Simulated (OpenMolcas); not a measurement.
# CH3I (methyl iodide) at B3LYP/def2-TZVP (core potential), part 2 of 2

OpenMolcas 26.06. The steps go on from the part before.

### Step 3. The doublet cation at the same level

The input, mol.xyz:

```xyz
5

C     -0.044100    -0.162730     0.153180
I      0.368060     1.358130    -1.278460
H      0.760650    -0.889590     0.103440
H     -0.088230     0.307420     1.130650
H     -0.996380    -0.613220    -0.108810
```

The input, job.input:

```
* CH3I Kohn-Sham DFT

&GATEWAY
  BASLIB
  $CurrDir
  COORD
  mol.xyz
  BASIS
  def2-TZVP
  GROUP
  NoSym

&SEWARD
  GRIDINPUT
  Grid=Fine
  End of Grid

&SCF
  UHF
  CHARGE
  1
  SPIN
  2
  KSDFT
  B3LYP
  PRORBITALS
  1 1

&ALASKA
```

The basis set def2-TZVP is read from a file made from the Basis Set Exchange's data (not shown).

Launch:

```console
$ export MOLCAS_MEM=1860
$ pymolcas job.input > job.log
```

Standard output:

```text
--- Start Module: gateway ---

                                              &GATEWAY

                       available to each process: 1.9 GB of memory, 1 thread

 Basis Set     1 Label: C.DEF2-TZVP
 Basis set is read from library:.
 basistype.tbl is not found

 Basis Set     2 Label: I.DEF2-TZVP
 Basis set is read from library:.
 basistype.tbl is not found

 Basis Set     3 Label: H.DEF2-TZVP
 Basis set is read from library:.
 basistype.tbl is not found

++    Symmetry information:
      ---------------------

                    Character Table for C1

                             E
                    a        1  x, y, xy, Rz, z, xz, Ry, yz, Rx, I
--

++    Basis set information:
      ----------------------

      Basis set label: C.DEF2-TZVP.........

      Electronic valence basis set:
      ------------------
      Associated Effective Charge   6.000000 au
      Associated Actual Charge      6.000000 au
      Nuclear Model: Point charge

      Shell  nPrim  nBasis  Cartesian Spherical Contaminant
         s      11       5        X
         p       6       3        X
         d       2       2                 X
         f       1       1                 X

      Basis set label: I.DEF2-TZVP....ECP.....

      Electronic valence basis set:
      ------------------
      Associated Effective Charge  25.000000 au
      Associated Actual Charge     53.000000 au
      Nuclear Model: Point charge

      Shell  nPrim  nBasis  Cartesian Spherical Contaminant
         s      11       6        X
         p      10       5        X
         d       8       3                 X
         f       2       2                 X

      Pseudo Potential specification:
      =======================================

      Number of Core Electrons:  28

      Potential  nTerms
           H       4
         s-H       7
         p-H       8
         d-H      10

      Effective Core Potential specification:
      =======================================

      Basis set label: H.DEF2-TZVP.........

      Electronic valence basis set:
      ------------------
      Associated Effective Charge   1.000000 au
      Associated Actual Charge      1.000000 au
      Nuclear Model: Point charge

      Shell  nPrim  nBasis  Cartesian Spherical Contaminant
         s       5       3        X
         p       1       1        X
--

++    Molecular structure info:
      -------------------------

                    ************************************************
                    **** Cartesian Coordinates / bohr, angstrom ****
                    ************************************************

     Center  Label                x              y              z                     x              y              z
        1      C1              -0.083337      -0.307515       0.289468             -0.044100      -0.162730       0.153180
        2      I2               0.695533       2.566494      -2.415939              0.368060       1.358130      -1.278460
        3      H3               1.437420      -1.681081       0.195473              0.760650      -0.889590       0.103440
        4      H4              -0.166731       0.580940       2.136619             -0.088230       0.307420       1.130650
        5      H5              -1.882885      -1.158818      -0.205621             -0.996380      -0.613220      -0.108810

                    ***************************************
                    *    InterNuclear Distances / bohr    *
                    ***************************************

               1 C1            2 I2            3 H3            4 H4            5 H5
    1 C1       0.000000
    2 I2       4.023157        0.000000
    3 H3       2.051395        5.041009        0.000000
    4 H4       2.051407        5.041003        3.384979        0.000000
    5 H5       2.051391        5.041001        3.384976        3.384971        0.000000

                    *******************************************
                    *    InterNuclear Distances / angstrom    *
                    *******************************************

               1 C1            2 I2            3 H3            4 H4            5 H5
    1 C1       0.000000
    2 I2       2.128963        0.000000
    3 H3       1.085552        2.667587        0.000000
    4 H4       1.085558        2.667584        1.791254        0.000000
    5 H5       1.085549        2.667583        1.791252        1.791250        0.000000

                    **************************************
                    *    Valence Bond Angles / degree    *
                    **************************************
                          Atom centers                 Phi
                      3 H3       1 C1       4 H4       111.19
                      3 H3       1 C1       5 H5       111.19
                      4 H4       1 C1       5 H5       111.19
--

            Nuclear Potential Energy             61.82291290 au

--- Stop Module: gateway /rc=_RC_ALL_IS_WELL_ ---

--- Start Module: seward ---

                                              &SEWARD

                       available to each process: 1.9 GB of memory, 1 thread

[... 44 lines left out ...]
      Nuclear repulsion energy =   61.82291290
[... 62 lines left out ...]
++ Convergence information
                               UHF B3LYP      iterations: Energy and convergence statistics
[... 21 lines left out ...]
       Convergence after  19 Iterations
[... 3 lines left out ...]
 *                                             SCF/KS-DFT Program, Final results                                             *
 *                                                       Final Results                                                       *
[... 77 lines left out ...]
      Total electronic charge=   33.000000

      Total            charge=    1.000000
--

++    Molecular orbitals:
      -------------------

      Title: Natural orbitals

      Molecular orbitals for symmetry species 1: a

          Orbital            1         2         3         4         5         6         7         8         9        10
          Energy          -10.4466   -7.1471   -5.1715   -5.1279   -5.1545   -2.1921   -2.2133   -1.0157   -2.0310   -2.2158
          Occ. No.          2.0000    2.0000    2.0000    2.0000    2.0000    2.0000    2.0000    2.0000    2.0000    2.0000

          Orbital           11        12        13        14        15        16        17        18        19        20
          Energy           -2.2238   -0.8259   -0.6738   -0.5370   -0.6293   -0.9830   -0.5134    0.0935   -0.0135    0.5263
          Occ. No.          2.0000    2.0000    1.9999    1.9998    1.9996    1.9993    1.0000    0.0007    0.0004    0.0002

          Orbital           21        22        23        24        25        26        27        28        29        30
          Energy            0.1619    0.3814    0.4432    0.4204    1.1952    0.9683    0.6427    1.1529    1.8709    0.9719
          Occ. No.          0.0001    0.0000    0.0000    0.0000    0.0000    0.0000    0.0000    0.0000    0.0000    0.0000

          Orbital           31        32        33        34        35        36        37        38        39        40
          Energy            3.5922    2.1006    2.9512   -0.0108    0.0115    0.5173    0.1462    0.8747    0.4179    0.6757
          Occ. No.          0.0000    0.0000    0.0000    0.0000    0.0000    0.0000    0.0000    0.0000    0.0000    0.0000

          Orbital           41        42        43        44        45        46        47        48        49        50
          Energy            0.3730    0.3610    0.3024    0.5939    0.4552    0.5118    2.0547    2.6238    0.4061   87.6836
          Occ. No.          0.0000    0.0000    0.0000    0.0000    0.0000    0.0000    0.0000    0.0000    0.0000    0.0000

          Orbital           51        52        53        54        55        56        57        58        59        60
          Energy            0.9574    2.6249    1.5763    0.4595    1.0091    0.6612    1.4183    1.2889    2.2064    0.7346
          Occ. No.          0.0000    0.0000    0.0000    0.0000    0.0000    0.0000    0.0000    0.0000    0.0000    0.0000

          Orbital           61        62        63        64        65        66        67        68        69        70
          Energy            1.8937    0.6414    2.8728    0.7642    3.0736    1.2052    0.9479    1.2009    2.4030    0.9802
          Occ. No.          0.0000    0.0000    0.0000    0.0000    0.0000    0.0000    0.0000    0.0000    0.0000    0.0000

          Orbital           71        72        73        74        75        76        77        78        79        80
          Energy            2.0414    1.2815    1.8800    2.0092    1.8573    1.2358    2.5075    3.0467    1.3981    2.4855
          Occ. No.          0.0000    0.0000    0.0000    0.0000    0.0000    0.0000    0.0000    0.0000    0.0000    0.0000

          Orbital           81        82        83        84        85        86        87        88        89        90
          Energy            2.6097    2.3135    2.8732   28.3840    2.9223    2.6177    3.0873    3.6441    2.7461    3.9249
          Occ. No.          0.0000    0.0000    0.0000    0.0000    0.0000    0.0000    0.0000    0.0000    0.0000    0.0000

          Orbital           91        92        93
          Energy            3.1318    4.0056    2.0390
          Occ. No.          0.0000    0.0000    0.0000

--

++    Molecular properties:
      ---------------------

      Charge (e):
                      =    1.0000
      Dipole Moment (debye):
      Origin of the operator (angstrom)=    0.3231    1.1921   -1.1222
                   X= -4.9559E-01               Y= -1.9201E+00               Z=  1.8294E+00           Total=  2.6980E+00
      Center of Charge (angstrom)
                     X=    0.21989227               Y=    0.79235686               Z=   -0.74132609
      Quadrupole Moment (debye*angstrom):
      Origin of the operator (angstrom)=    0.3231    1.1921   -1.1222
                  XX= -2.9491E+01              XY=  4.1379E-01              XZ= -2.0980E+00              YY= -2.3869E+01
                  YZ= -3.8457E+00              ZZ= -2.4690E+01
      In traceless form (debye*angstrom)
                  XX= -5.2109E+00              XY=  6.2069E-01              XZ= -3.1470E+00              YY=  3.2212E+00
                  YZ= -5.7686E+00              ZZ=  1.9897E+00
--

--- Stop Module: scf /rc=_RC_ALL_IS_WELL_ ---
--- Module scf spent 15 seconds ---

--- Start Module: alaska ---

                                              &ALASKA

                       available to each process: 1.9 GB of memory, 1 thread

                     Threshold for contributions to the gradient: 1.000E-07

                    ********************************************
                    * Symmetry Adapted Cartesian Displacements *
                    ********************************************

           Irreducible representation : a
           Basis function(s) of irrep: x, y, xy, Rz, z, xz, Ry, yz, Rx, I

 Basis Label        Type   Center Phase
   1   C1           x         1     1
   2   C1           y         1     1
   3   C1           z         1     1
   4   I2           x         2     1
   5   I2           y         2     1
   6   I2           z         2     1
   7   H3           x         3     1
   8   H3           y         3     1
   9   H3           z         3     1
  10   H4           x         4     1
  11   H4           y         4     1
  12   H4           z         4     1
  13   H5           x         5     1
  14   H5           y         5     1
  15   H5           z         5     1

                     No automatic utilization of translational and rotational invariance of the energy is employed.

 Rotational correction to the DFT gradient is turned off due to close-to-degeneracy problems!

 DFT contribution computed for a moving grid.

 Conventional ERI gradients!

 **************************************************
 *              Molecular gradients               *
 **************************************************

  Irreducible representation: a
 ------------------------------------------------------------------------------------------
                              X                       Y                       Z
 ------------------------------------------------------------------------------------------
  C1                1.09667135021752E-02    9.08114039597674E-03   -1.11082681713626E-03
  I2               -1.56024182695935E-03   -1.31449317537324E-03    2.62342765857682E-04
  H3               -6.00767084595466E-03   -1.26266534315977E-03    9.33705363020620E-04
  H4               -3.52396435152785E-03   -4.77478296429079E-03   -2.08273199346998E-03
  H5                1.25163522283422E-04   -1.72919891322154E-03    1.99751068170206E-03
 ------------------------------------------------------------------------------------------

--- Stop Module: alaska /rc=_RC_ALL_IS_WELL_ ---
--- Module alaska spent 4 seconds ---

.##################.
.# Happy landing! #.
.##################.

    Timing: Wall=22.32 User=19.67 System=2.59
```

Run time: 23 s. Hardware: 1 thread of Arm Neoverse V2, shared host; peak memory 0.55 GiB.

### Step 4. What came out

The summary covers parts 1 to 2.

At B3LYP/def2-TZVP (core potential):

```
                                          quantity          value
                        singlet CH3I: total energy  -337.73346 Eh
                       singlet CH3I: dipole moment         1.70 D
                         singlet CH3I: HOMO energy       -7.05 eV
                         singlet CH3I: LUMO energy       -1.03 eV
                       singlet CH3I: HOMO–LUMO gap        6.03 eV
            singlet CH3I: largest force on an atom     0.405 eV/Å
                      doublet cation: total energy  -337.37555 Eh
doublet cation: HOMO energy (highest over α and β)      -14.18 eV
 doublet cation: LUMO energy (lowest over α and β)      -12.44 eV
                              doublet cation: ⟨S²⟩          0.753
          doublet cation: largest force on an atom     0.734 eV/Å
vertical ionisation energy (to the doublet cation)       9.739 eV
```

What this shows: The vertical ionisation energy comes to 9.74 eV (940 kJ/mol). The largest force (singlet CH3I) is 0.40 eV/Å: the shape isn't a stationary point for this species at this level. −ε(HOMO) before ionisation, 7.05 eV, is 2.69 eV below this ionisation energy. At B3LYP/def2-TZVP: The measured dipole moment is 1.62 D (NIST CCCBDB); the computed value is 0.08 D (5 %) too high. Mulliken charges (doublet cation) run from -0.36 on C1 to +0.72 on I2.
